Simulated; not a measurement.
# InSe: under pressure

A pressure series on InSe (-1 to 12 GPa): equation of state, axes and gap.

Program: an electronic-structure code. Level of theory: DFT PBEsol, scalar-relativistic, plane waves, PAW. These are calculated values, not measurements.

2 further runs of the same task are left out: 2 set aside as unsound or not needed.

### 1 Starting point

It takes space group C2/m (No. 12, monoclinic). Conventional cell: a = 11.750 Å, b = 4.111 Å, c = 4.564 Å, α = 90.00°, β = 110.64°, γ = 90.00°. In (site symmetry m) has 3 Se at 2.67 to 2.70 Å and 1 In at 2.79 Å as nearest neighbours. Se (site symmetry m) is surrounded by 3 In at 2.67 to 2.70 Å.

As a file:

```cif
data_structure
_symmetry_space_group_name_H-M 'P 1'
_symmetry_Int_Tables_number 1
_cell_length_a 6.2241
_cell_length_b 6.2241
_cell_length_c 4.5637
_cell_angle_alpha 109.438
_cell_angle_beta 109.438
_cell_angle_gamma 38.564
_cell_volume 103.13
loop_
_atom_site_label
_atom_site_type_symbol
_atom_site_fract_x
_atom_site_fract_y
_atom_site_fract_z
_atom_site_occupancy
In1 In 0.88580 0.88580 0.02905 1
In2 In 0.11420 0.11420 0.97095 1
Se1 Se 0.65472 0.65472 0.63749 1
Se2 Se 0.34528 0.34528 0.36251 1
```

It is the result of an earlier relaxation at this level (volume 25.78 Å³/atom; gap on the mesh: 0.69 eV).

### 2 Seeking the band edges

input.yaml

```yaml
crystal:
  lattice:
    - [5.874926472, -2.0552742429, -0.0052949026]
    - [5.874926472, 2.0552742429, -0.0052949026]
    - [-1.6051187357, 0.0, 4.2720904339]
  atoms:
    - { symbol: In, position: [0.8858026587, 0.8858026587, 0.0290539292] }
    - { symbol: In, position: [0.1141973413, 0.1141973413, 0.9709460708] }
    - { symbol: Se, position: [0.6547212215, 0.6547212215, 0.6374867796] }
    - { symbol: Se, position: [0.3452787785, 0.3452787785, 0.3625132204] }
basis:
  ecutwfc: 420
kpoints:
  mp_grid: { grid: [8, 8, 6] }
  band_path: { path: [VBM, CBM], npoints: 2 }
hamiltonian:
  xc: pbesol
scf:
  occupations: { method: gaussian, width: 0.02 }
output:
  forces: true
  stress: true
  eigenvalues: true
checkpoint:
  read: start.run
  write: ck
  compress: false
  write_wavefunctions: false
  write_every: 100000
```

The run is started by

```console
dft run input.yaml --threads 1 --pin off --max-ram 2560MiB --backend cpu --events-out ev --progress --plain --runs-dir out
```

What it wrote, shortened:

```text
[...]
SCF converged after 3 iterations
Free energy (F): -21901.113618 eV
[...]
E sigma→0 (E₀):  -21901.113618 eV
Fermi energy:    8.906521 eV
[...]
--- Forces (eV/Å), atoms counted from 1 ---
  atom   1  In     0.00034452     0.00000000    -0.00017494
  atom   2  In    -0.00034452    -0.00000000     0.00017494
  atom   3  Se    -0.00026510     0.00000000    -0.00134491
  atom   4  Se     0.00026510    -0.00000000     0.00134491
[...]
--- Stress (GPa, compression-positive) ---
       -0.003024      -0.000000       0.000497
       -0.000000       0.003155       0.000000
        0.000497       0.000000       0.002857
  P = ⅓ Tr σ = 0.0010 GPa (0.010 kbar)
--- Band table (eV; the first three rows and the last of 114) ---
[...]
```

It took 59 s on 1 thread of Intel Xeon Platinum 8375C at 2.90GHz (Ice Lake), shared host; peak memory 0.63 GiB.

start.run is the saved state of the run that this one goes on from.

bands.tsv puts the valence top at k = (0.266, 0.266, -0.349) and the conduction bottom at (0.391, 0.391, -0.021) (fractions of the reciprocal vectors), 0.668 eV apart.

### 3 Relaxing at -1 GPa

input.yaml

```yaml
crystal:
  lattice:
    - [5.8941756606, -2.0620083462, -0.0053122513]
    - [5.8941756606, 2.0620083462, -0.0053122513]
    - [-1.6103779051, 0.0, 4.2860879325]
  atoms:
    - { symbol: In, position: [0.8858026587, 0.8858026587, 0.0290539292] }
    - { symbol: In, position: [0.1141973413, 0.1141973413, 0.9709460708] }
    - { symbol: Se, position: [0.6547212215, 0.6547212215, 0.6374867796] }
    - { symbol: Se, position: [0.3452787785, 0.3452787785, 0.3625132204] }
basis:
  ecutwfc: 420
kpoints:
  mp_grid: { grid: [8, 8, 6] }
hamiltonian:
  xc: pbesol
scf:
  occupations: { method: gaussian, width: 0.02 }
output:
  forces: true
  stress: true
  eigenvalues: true
relax:
  adjacent_minimum: "off"
  f_tol: 0.008
  max_steps: 50
  cell: { stress_tol: 0.08, p_target: -1.0 }
```

The run is started by

```console
dft run input.yaml --threads 1 --pin off --max-ram 2560MiB --backend cpu --events-out ev --progress --plain --runs-dir out
```

What it wrote:

```text
Warning: RAYON_NUM_THREADS=1 ignored (pool sized by the plan → 1); use --threads N
Engine: dft, x86_64-unknown-linux-gnu
Pseudopotentials: kind: paw
Pseudopotential: In, paw, valence charge 13, recommended cutoff 420 eV (normal), In.paw
Pseudopotential: Se, paw, valence charge 16, recommended cutoff 420 eV (normal), Se.paw
Functional definition: PBEsol
  exchange = pbesol_x
  correlation = pbesol_c
Crystal: 4 atoms, lattice volume = 104.150 Å³
Basis set: ecut = 420 eV, 2037 PW (Γ), exchange–correlation on 90×90×64 points (8 copies of the dense FFT grid, shifted against one another)
Bands: 35, of which v1, the nominal top of the filled ones, is band 29 counted from 1 (28 counted from 0)
Symmetry: 4 space group operations
Space group: C2/m (ITA 12), of the structure as read, at distance tolerance 4.7e-5 Å
k-points: 114 of 384
Non-local potential: In, projectors of the file, l = 0: 2, l = 1: 2, l = 2: 2, l = 3: 2
Non-local potential: Se, projectors of the file, l = 0: 2, l = 1: 2, l = 2: 3, l = 3: 1
PAW form: soft (Blöchl's): semilocal exchange-correlation on the pseudo side does not see the compensation charge
PAW frozen core: In, regenerated for the run's functional, and the local potential with it (the file was generated under x = pbe(κ = 0.804, μ = 0.2195149727645171), c = pbe(β = 0.06672455060314922))
PAW frozen core: Se, regenerated for the run's functional, and the local potential with it (the file was generated under x = pbe(κ = 0.804, μ = 0.2195149727645171), c = pbe(β = 0.06672455060314922))
PAW one-centre angular grid: In, 590 points (default); XC on 64 Gauss nodes
PAW one-centre angular grid: Se, 590 points (default); XC on 64 Gauss nodes
Initial density: superposition of atomic densities (neutral atoms: chi_scale 0, normalization atom), corrected by the library's trained network
Initial wavefunctions: pseudopotential atomic-orbital guess
Functional: x = pbesol(κ = 0.804, μ = 0.12345679012345678), c = pbesol(β = 0.046)
SCF iter   1: F=—  HF=-21901.121089 eV  |F-HF|=—  |Δ(HF+E_count)|=         —  Δρ=3.63e-3  dr2=2.06e-2  ethr=1.77e-3  ⟨swp⟩=7.2  Hψ=16648  notcnv=0
preconditioner: auto → Resta (q_TF=auto, 2.475 Å⁻¹)  ε∞=3.6  [insulator: Δε(μ)=0.665 eV  Ē_g=13.875 eV  σ=0.020 eV  W_gap=1.00  n_scr=32 (ndim 8)  ℏωp=22.4 eV  f_vac=0.012  D(μ)=0.00/eV (n_scr^D=0)  ε∞_Penn≈3.6]
SCF iter   2: F=—  HF=-21901.112403 eV  |F-HF|=—  |Δ(HF+E_count)|=   8.69e-3  Δρ=1.66e-3  dr2=3.08e-3  ethr=3.56e-5  ⟨swp⟩=2.5  Hψ=6984  notcnv=0  defer=189
SCF iter   3: F=—  HF=-21901.111763 eV  |F-HF|=—  |Δ(HF+E_count)|=   6.40e-4  Δρ=4.39e-4  dr2=2.46e-4  ethr=5.31e-6  ⟨swp⟩=2.0  Hψ=6459  notcnv=0  defer=189
SCF iter   4: F=—  HF=-21901.111780 eV  |F-HF|=—  |Δ(HF+E_count)|=   1.74e-5  Δρ=2.09e-4  dr2=4.64e-5  ethr=4.24e-7  ⟨swp⟩=2.0  Hψ=4576  notcnv=0  defer=189
SCF iter   5: F=—  HF=-21901.111798 eV  |F-HF|=—  |Δ(HF+E_count)|=   1.81e-5  Δρ=3.60e-5  dr2=1.89e-6  ethr=8.00e-8  ⟨swp⟩=2.4  Hψ=6884  notcnv=0  defer=189
SCF iter   6: F=—  HF=-21901.111799 eV  |F-HF|=—  |Δ(HF+E_count)|=   4.86e-7  Δρ=2.05e-5  dr2=3.66e-7  ethr=3.25e-9  ⟨swp⟩=2.0  Hψ=7107  notcnv=0  defer=189
SCF iter   7: F=-21901.111799 eV  HF=-21901.111799 eV  |F-HF|=1.87e-9  |Δ(HF+E_count)|=   3.09e-7  Δρ=5.44e-6  dr2=3.37e-8  ethr=1.72e-10  ⟨swp⟩=8.4  Hψ=18121  notcnv=0
SCF 1 converged in 7 iterations: F = -21901.111799 eV  dr2 = 3.37e-8
relax step   1: F+E_penalty+E_count = -21901.11179867 eV  Δ(F+E_penalty+E_count) = +0.000e0 eV  max|allowed force component| = 6.236e-2 eV/Å  Δτ_max = 0.0000 Å  P = -0.569 GPa  Ω = 104.150 Å³  (7 SCF iters, dr2 threshold 1.00e-7 eV, accepted)
Crystal: 4 atoms, lattice volume = 108.752 Å³
Basis set: ecut = 420 eV, 2117 PW (Γ), exchange–correlation on 90×90×64 points (8 copies of the dense FFT grid, shifted against one another)
Initial density: handed on by an earlier stage of this run
Initial wavefunctions: those handed on with the density
iter 1 solved again at ethr=5.20e-5 eV; its pass at ethr=3.10e-3 eV (dr2=3.01e-2 eV) is discarded
SCF iter   1: F=—  HF=-21901.090864 eV  |F-HF|=—  |Δ(HF+E_count)|=         —  Δρ=5.85e-3  dr2=2.98e-2  ethr=5.20e-5  ⟨swp⟩=2.5  Hψ=20410  notcnv=0
preconditioner: auto → Resta (q_TF=auto, 2.457 Å⁻¹)  ε∞=3.5  [insulator: Δε(μ)=0.839 eV  Ē_g=13.825 eV  σ=0.020 eV  W_gap=1.00  n_scr=32 (ndim 8)  ℏωp=21.9 eV  f_vac=0.016  D(μ)=0.00/eV (n_scr^D=0)  ε∞_Penn≈3.5]
SCF iter   2: F=—  HF=-21901.080883 eV  |F-HF|=—  |Δ(HF+E_count)|=   9.98e-3  Δρ=2.56e-3  dr2=4.82e-3  ethr=5.14e-5  ⟨swp⟩=3.0  Hψ=5816  notcnv=0
SCF iter   3: F=—  HF=-21901.079381 eV  |F-HF|=—  |Δ(HF+E_count)|=   1.50e-3  Δρ=4.23e-4  dr2=1.77e-4  ethr=8.31e-6  ⟨swp⟩=2.2  Hψ=8006  notcnv=0
SCF iter   4: F=—  HF=-21901.079421 eV  |F-HF|=—  |Δ(HF+E_count)|=   3.96e-5  Δρ=1.87e-4  dr2=3.57e-5  ethr=3.04e-7  ⟨swp⟩=2.0  Hψ=7477  notcnv=0
SCF iter   5: F=—  HF=-21901.079431 eV  |F-HF|=—  |Δ(HF+E_count)|=   9.63e-6  Δρ=7.98e-5  dr2=7.21e-6  ethr=6.16e-8  ⟨swp⟩=3.0  Hψ=7334  notcnv=0
SCF iter   6: F=-21901.079431 eV  HF=-21901.079431 eV  |F-HF|=8.32e-8  |Δ(HF+E_count)|=   9.05e-7  Δρ=1.63e-5  dr2=3.42e-7  ethr=6.90e-10  ⟨swp⟩=4.2  Hψ=17716  notcnv=0
SCF 2 converged in 6 iterations: F = -21901.079431 eV  dr2 = 3.42e-7
relax step   2: F+E_penalty+E_count = -21901.07943133 eV  Δ(F+E_penalty+E_count) = +3.237e-2 eV  max|allowed force component| = 1.722e-1 eV/Å  Δτ_max = 0.0820 Å  P = -1.175 GPa  Ω = 108.752 Å³  energy of the carried Pulay correction = -8.728e-4 eV  (6 SCF iters, dr2 threshold 4.00e-7 eV, rejected (line search))
Crystal: 4 atoms, lattice volume = 105.957 Å³
Basis set: ecut = 420 eV, 2079 PW (Γ), exchange–correlation on 90×90×64 points (8 copies of the dense FFT grid, shifted against one another)
iter 1 solved again at ethr=2.33e-5 eV; its pass at ethr=3.10e-3 eV (dr2=1.35e-2 eV) is discarded
SCF iter   1: F=—  HF=-21901.111240 eV  |F-HF|=—  |Δ(HF+E_count)|=         —  Δρ=3.93e-3  dr2=1.30e-2  ethr=2.33e-5  ⟨swp⟩=2.4  Hψ=22434  notcnv=0
preconditioner: auto → Resta (q_TF=auto, 2.468 Å⁻¹)  ε∞=3.6  [insulator: Δε(μ)=0.723 eV  Ē_g=13.890 eV  σ=0.020 eV  W_gap=1.00  n_scr=32 (ndim 8)  ℏωp=22.2 eV  f_vac=0.010  D(μ)=0.00/eV (n_scr^D=0)  ε∞_Penn≈3.6]
SCF iter   2: F=—  HF=-21901.106736 eV  |F-HF|=—  |Δ(HF+E_count)|=   4.50e-3  Δρ=1.72e-3  dr2=2.07e-3  ethr=2.25e-5  ⟨swp⟩=2.2  Hψ=5425  notcnv=0
SCF iter   3: F=—  HF=-21901.106039 eV  |F-HF|=—  |Δ(HF+E_count)|=   6.97e-4  Δρ=2.96e-4  dr2=7.93e-5  ethr=3.58e-6  ⟨swp⟩=2.0  Hψ=7985  notcnv=0
SCF iter   4: F=—  HF=-21901.106060 eV  |F-HF|=—  |Δ(HF+E_count)|=   2.09e-5  Δρ=1.20e-4  dr2=1.39e-5  ethr=1.37e-7  ⟨swp⟩=2.0  Hψ=7296  notcnv=0
SCF iter   5: F=—  HF=-21901.106058 eV  |F-HF|=—  |Δ(HF+E_count)|=   2.32e-6  Δρ=2.46e-5  dr2=4.44e-7  ethr=2.39e-8  ⟨swp⟩=2.0  Hψ=7296  notcnv=0
SCF iter   6: F=—  HF=-21901.106057 eV  |F-HF|=—  |Δ(HF+E_count)|=   2.36e-7  Δρ=6.42e-6  dr2=4.72e-8  ethr=7.65e-10  ⟨swp⟩=2.0  Hψ=6114  notcnv=0
SCF iter   7: F=—  HF=-21901.106057 eV  |F-HF|=—  |Δ(HF+E_count)|=   2.46e-8  Δρ=1.52e-6  dr2=2.22e-9  ethr=8.14e-11  ⟨swp⟩=2.0  Hψ=6168  notcnv=0
SCF iter   8: F=—  HF=-21901.106057 eV  |F-HF|=—  |Δ(HF+E_count)|=   1.12e-9  Δρ=3.39e-7  dr2=1.20e-10  ethr=3.83e-12  ⟨swp⟩=2.0  Hψ=7296  notcnv=0
SCF iter   9: F=-21901.106057 eV  HF=-21901.106057 eV  |F-HF|=7.28e-12  |Δ(HF+E_count)|=  8.00e-11  Δρ=1.26e-7  dr2=2.13e-11  ethr=1.00e-12  ⟨swp⟩=4.0  Hψ=14366  notcnv=0
the search or the solves at the SCF's close seem to have found levels that the self-consistency loop had missed (the run counts 1). By its estimate they hold under 1e-12 electrons; where the run keeps them, the occupations were computed again with them
SCF 3 converged in 9 iterations: F = -21901.106057 eV  dr2 = 2.13e-11
relax step   3: F+E_penalty+E_count = -21901.10605730 eV  Δ(F+E_penalty+E_count) = +5.741e-3 eV  max|allowed force component| = 1.209e-2 eV/Å  Δτ_max = 0.0265 Å  P = -0.901 GPa  Ω = 105.957 Å³  energy of the carried Pulay correction = -3.502e-4 eV  (9 SCF iters, accepted)
[... 11 lines left out ...]
relax step   4: F+E_penalty+E_count = -21901.10185369 eV  Δ(F+E_penalty+E_count) = +4.204e-3 eV  max|allowed force component| = 3.296e-2 eV/Å  Δτ_max = 0.0258 Å  P = -0.791 GPa  Ω = 107.469 Å³  energy of the carried Pulay correction = -6.358e-4 eV  (6 SCF iters, dr2 threshold 3.59e-7 eV, accepted)
[... 11 lines left out ...]
relax step   5: F+E_penalty+E_count = -21901.08860739 eV  Δ(F+E_penalty+E_count) = +1.325e-2 eV  max|allowed force component| = 2.842e-2 eV/Å  Δτ_max = 0.0614 Å  P = -1.011 GPa  Ω = 110.065 Å³  energy of the carried Pulay correction = -1.111e-3 eV  (6 SCF iters, dr2 threshold 2.65e-7 eV, accepted)
[... 9 lines left out ...]
relax step   6: F+E_penalty+E_count = -21901.08632112 eV  Δ(F+E_penalty+E_count) = +2.286e-3 eV  max|allowed force component| = 2.019e-2 eV/Å  Δτ_max = 0.0089 Å  P = -1.009 GPa  Ω = 110.678 Å³  energy of the carried Pulay correction = -1.220e-3 eV  (5 SCF iters, dr2 threshold 3.47e-7 eV, accepted)
[... 10 lines left out ...]
relax step   7: F+E_penalty+E_count = -21901.08409906 eV  Δ(F+E_penalty+E_count) = +2.222e-3 eV  max|allowed force component| = 6.891e-3 eV/Å  Δτ_max = 0.0063 Å  P = -1.011 GPa  Ω = 111.066 Å³  energy of the carried Pulay correction = -1.289e-3 eV  (5 SCF iters, dr2 threshold 6.47e-8 eV, accepted)
[... 12 lines left out ...]
relax step   8: F+E_penalty+E_count = -21901.08111959 eV  Δ(F+E_penalty+E_count) = +2.979e-3 eV  max|allowed force component| = 1.131e-2 eV/Å  Δτ_max = 0.0077 Å  P = -0.965 GPa  Ω = 111.538 Å³  energy of the carried Pulay correction = -1.372e-3 eV  (7 SCF iters, accepted)
[... 10 lines left out ...]
relax step   9: F+E_penalty+E_count = -21901.08118931 eV  Δ(F+E_penalty+E_count) = -6.972e-5 eV  max|allowed force component| = 4.772e-3 eV/Å  Δτ_max = 0.0016 Å  P = -1.003 GPa  Ω = 111.532 Å³  energy of the carried Pulay correction = -1.371e-3 eV  (5 SCF iters, dr2 threshold 7.99e-9 eV, accepted)
Basis set: ecut = 420 eV, 2183 PW (Γ), exchange–correlation on 90×90×72 points (8 copies of the dense FFT grid, shifted against one another)
Initial wavefunctions: pseudopotential atomic-orbital guess (no wavefunctions were taken with the density)
iter 1 solved again at ethr=3.08e-7 eV; its pass at ethr=3.10e-3 eV (dr2=1.78e-4 eV) is discarded
SCF iter   1: F=—  HF=-21901.078861 eV  |F-HF|=—  |Δ(HF+E_count)|=         —  Δρ=7.06e-4  dr2=1.46e-5  ethr=3.08e-7  ⟨swp⟩=2.9  Hψ=25249  notcnv=0
preconditioner: auto → Resta (q_TF=auto, 2.447 Å⁻¹)  ε∞=3.5  [insulator: Δε(μ)=1.021 eV  Ē_g=13.829 eV  σ=0.020 eV  W_gap=1.00  n_scr=32 (ndim 8)  ℏωp=21.7 eV  f_vac=0.028  D(μ)=0.00/eV (n_scr^D=0)  ε∞_Penn≈3.5]
SCF iter   2: F=—  HF=-21901.081625 eV  |F-HF|=—  |Δ(HF+E_count)|=   2.76e-3  Δρ=3.56e-4  dr2=3.39e-6  ethr=2.52e-8  ⟨swp⟩=2.0  Hψ=4986  notcnv=0
SCF iter   3: F=—  HF=-21901.082537 eV  |F-HF|=—  |Δ(HF+E_count)|=   9.12e-4  Δρ=3.39e-5  dr2=1.14e-7  ethr=5.84e-9  ⟨swp⟩=2.0  Hψ=5016  notcnv=0
SCF iter   4: F=—  HF=-21901.082544 eV  |F-HF|=—  |Δ(HF+E_count)|=   7.46e-6  Δρ=4.67e-6  dr2=9.53e-9  ethr=1.96e-10  ⟨swp⟩=2.0  Hψ=7296  notcnv=0
SCF iter   5: F=—  HF=-21901.082544 eV  |F-HF|=—  |Δ(HF+E_count)|=   1.10e-7  Δρ=1.28e-6  dr2=2.47e-9  ethr=1.64e-11  ⟨swp⟩=2.0  Hψ=7296  notcnv=0
SCF iter   6: F=—  HF=-21901.082544 eV  |F-HF|=—  |Δ(HF+E_count)|=   3.98e-9  Δρ=4.36e-7  dr2=4.63e-10  ethr=4.25e-12  ⟨swp⟩=2.0  Hψ=4782  notcnv=0
SCF iter   7: F=-21901.082544 eV  HF=-21901.082544 eV  |F-HF|=0.00e0  |Δ(HF+E_count)|=  2.33e-10  Δρ=8.45e-8  dr2=1.07e-11  ethr=1.00e-12  ⟨swp⟩=4.6  Hψ=12253  notcnv=0
SCF 10 converged in 7 iterations: F = -21901.082544 eV  dr2 = 1.07e-11
relax step  10: F+E_penalty+E_count = -21901.08254439 eV  Δ(F+E_penalty+E_count) = -1.355e-3 eV  max|allowed force component| = 5.154e-3 eV/Å  Δτ_max = 0.0000 Å  P = -1.002 GPa  Ω = 111.532 Å³  stress off target by 1.20e-2 GPa  SCF on the basis re-selected at this cell (its energy is not comparable with the rows above)  (7 SCF iters)
basis re-selected at this cell: Δ(F+E_penalty+E_count) = -1.355e-3 eV, ΔP = +0.001 GPa vs the last step (what re-selecting the basis moved, of the pressure what is left beyond the Pulay correction that the steps carried, after the strain that the cell walked since its last selection, with what the two solves' SCF thresholds leave and, on support functions, any second-order correction that the steps lacked; it is no measure of the basis error at this ecutwfc). The dense FFT grid was sized anew with the basis: this SCF ran on 45×45×36 points, the steps before it on 45×45×32, so part of this shift can come from that change (see relax.cell in the input reference). This SCF's stress stands 1.20e-2 GPa from its target on what of the cell is left free (relax.cell.stress_tol is 8.00e-2 GPa) and its largest allowed force component is 5.15e-3 eV/Å (relax.f_tol is 8.00e-3 eV/Å): within both
SCF converged after 7 iterations
Free energy (F): -21901.082544 eV
Harris-Foulkes:  -21901.082544 eV  (|F-HF|=0.00e0)
Internal energy: -21901.082544 eV  (E = F + TS)
E sigma→0 (E₀):  -21901.082544 eV
Fermi energy:    7.854102 eV
--- Per-component energies (eV) ---
  E_band       = -884.763923
  E_kinetic    = 722.024287
  E_local      = -7646.625284  (includes V_loc(G=0)·N_el)
  E_nonlocal   = -448.317390
  E_hartree    = 3526.460951
  E_xc         = -632.728544
  E_vxc        = -394.745475  (∫ρ·V_xc dr)
  E_paw        = -11903.805300  (= ΣΔE_a)
  E_vpaw       = -170.020928  (= ΣTr[D̂ρ^β])
  E_aug_tail   = -0.001152  (compensation charges beyond the density's cutoff)
  E_ewald      = -5520.578817
  E_core_change = 2.488706  (= ΣΔE_core)
  E_smearing   = -0.000000  (= −TS)
  E_closure    = -0.000000  (closes the sum)
  Σ components = -21901.082544   (vs F -21901.082544, Δ=0.00e0)
--- Forces (eV/Å), atoms counted from 1 ---
  atom   1  In    -0.00515362     0.00000000    -0.00007758
  atom   2  In     0.00515362     0.00000000     0.00007758
  atom   3  Se     0.00029873     0.00000000     0.00003514
  atom   4  Se    -0.00029873     0.00000000    -0.00003514
  max |Σ_I F_I| component: 1.36e-20 eV/Å
--- Stress (GPa, compression-positive) ---
       -1.005619      -0.000000      -0.003579
       -0.000000      -1.010842       0.000000
       -0.003579       0.000000      -0.988715
  P = ⅓ Tr σ = -1.0017 GPa (-10.017 kbar)
--- Band table (eV; the first three rows and the last of 114) ---
  k-point 0: bands = ["-39.7292", "-39.7288", "-39.7286", "-39.7283", "-39.7054", "-39.7050", "-39.7047", "-39.7044", "-39.6947", "-39.6947", "-7.0965", "-6.9807", "-6.7861", "-6.7542", "-6.7162", "-6.7120", "-6.6658", "-6.6240", "-6.5929", "-6.4398", "-5.8727", "-4.1230", "2.6728", "3.4642", "3.7097", "5.0305", "5.3381", "5.8681", "6.2044", "10.0925", "10.4491", "10.9793", "12.2310", "12.7332", "12.7355"]
  k-point 1: bands = ["-39.7292", "-39.7288", "-39.7286", "-39.7283", "-39.7054", "-39.7050", "-39.7047", "-39.7044", "-39.6947", "-39.6947", "-7.1020", "-6.9796", "-6.7868", "-6.7526", "-6.7160", "-6.7141", "-6.6651", "-6.6237", "-6.5923", "-6.4427", "-5.7663", "-4.2392", "2.3417", "3.2183", "3.9189", "5.3932", "5.4045", "6.2337", "6.3671", "9.5434", "9.7605", "11.4270", "11.8200", "12.6930", "13.6176"]
  k-point 2: bands = ["-39.7292", "-39.7288", "-39.7286", "-39.7283", "-39.7054", "-39.7051", "-39.7047", "-39.7044", "-39.6948", "-39.6947", "-7.1112", "-6.9778", "-6.7883", "-6.7490", "-6.7183", "-6.7151", "-6.6637", "-6.6232", "-6.5916", "-6.4483", "-5.4852", "-4.5412", "1.8642", "2.8096", "4.5748", "5.5263", "6.0561", "6.2663", "6.8690", "8.7928", "9.1369", "11.3373", "11.4491", "13.4188", "13.8295"]
  k-point 113: bands = ["-39.7293", "-39.7287", "-39.7287", "-39.7282", "-39.7053", "-39.7052", "-39.7046", "-39.7045", "-39.6948", "-39.6946", "-7.0715", "-6.9408", "-6.8555", "-6.8212", "-6.7455", "-6.7202", "-6.6742", "-6.6242", "-6.5140", "-6.4411", "-5.4263", "-4.4541", "1.2481", "2.3732", "4.9928", "5.7408", "6.0069", "6.6119", "6.8342", "9.5337", "10.3451", "10.7618", "11.9446", "12.8820", "13.1297"]
--- Relaxed structure (9 steps of the walk, 8 accepted, 1 SCFs on fresh bases) ---
  F+E_penalty+E_count = -21901.08254439 eV   max|allowed force component| = 5.154e-3 eV/Å   (the final SCF, on the basis selected at the relaxed cell)
  cell:  # Å, volume = 111.5317 Å³
    - [5.807837219257371, -2.0530375691947396, -0.06817519111449848]
    - [5.807837219257371, 2.0530375691947396, -0.06817519111449848]
    - [-1.6321317118871768, -4.1403870782108766e-18, 4.696048009328397]
  atoms:
    - { symbol: In, position: [0.8877335755753534, 0.8877335755753534, 0.04682693261068581] }
    - { symbol: In, position: [0.11226642442464668, 0.11226642442464668, 0.9531730673893144] }
    - { symbol: Se, position: [0.6604248569987045, 0.6604248569987045, 0.6598005294590782] }
    - { symbol: Se, position: [0.33957514300129543, 0.33957514300129543, 0.3401994705409218] }
```

It took 4.4 min on 1 thread of Intel Xeon Platinum 8375C at 2.90GHz (Ice Lake), shared host; peak memory 0.68 GiB.

The steps of the relaxation:

```
step  energy from step 1 (eV/cell)  largest force component (eV/Å)  pressure (GPa)  volume (Å³)
   1                        0.0000                          0.0624           -0.57       104.15
   2                        0.0324                          0.1722           -1.17       108.75
   3                        0.0057                          0.0121           -0.90       105.96
   4                        0.0099                          0.0330           -0.79       107.47
   5                        0.0232                          0.0284           -1.01       110.06
   6                        0.0255                          0.0202           -1.01       110.68
   7                        0.0277                          0.0069           -1.01       111.07
   8                        0.0307                          0.0113           -0.97       111.54
   9                        0.0306                          0.0048           -1.00       111.53
  10                        0.0293                          0.0052           -1.00       111.53
```

Step 1 is the start. Step 10 repeats the geometry before it on a plane-wave basis chosen anew for that cell, so its energy need not be comparable with the rows above. Step 2 was tried and not accepted.

Lengths and angles in the start's conventional setting:

«Before» is this run's own start.

|  | before | after | change |
| --- | --- | --- | --- |
| a (Å) | 11.788 | 11.616 | -1.5 % |
| b (Å) | 4.124 | 4.106 | -0.4 % |
| c (Å) | 4.579 | 4.972 | +8.6 % |
| β (°) | 110.64 | 109.84 | -0.7 % |
| volume (Å³/atom) | 26.04 | 27.88 | +7.1 % |
| shortest distance (Å) | 2.682 | 2.685 | +0.1 % |
| space group (0.01 Å) | C2/m | C2/m | same |

Forces and stress were held to the start's 4 operations: a distortion of lower symmetry was not tested.

Each run starts from the neighbouring pressure's cell, scaled by a guess. What is minimised is E + PV, not the energy in the table.

(Part 1 of 4 ends here.)
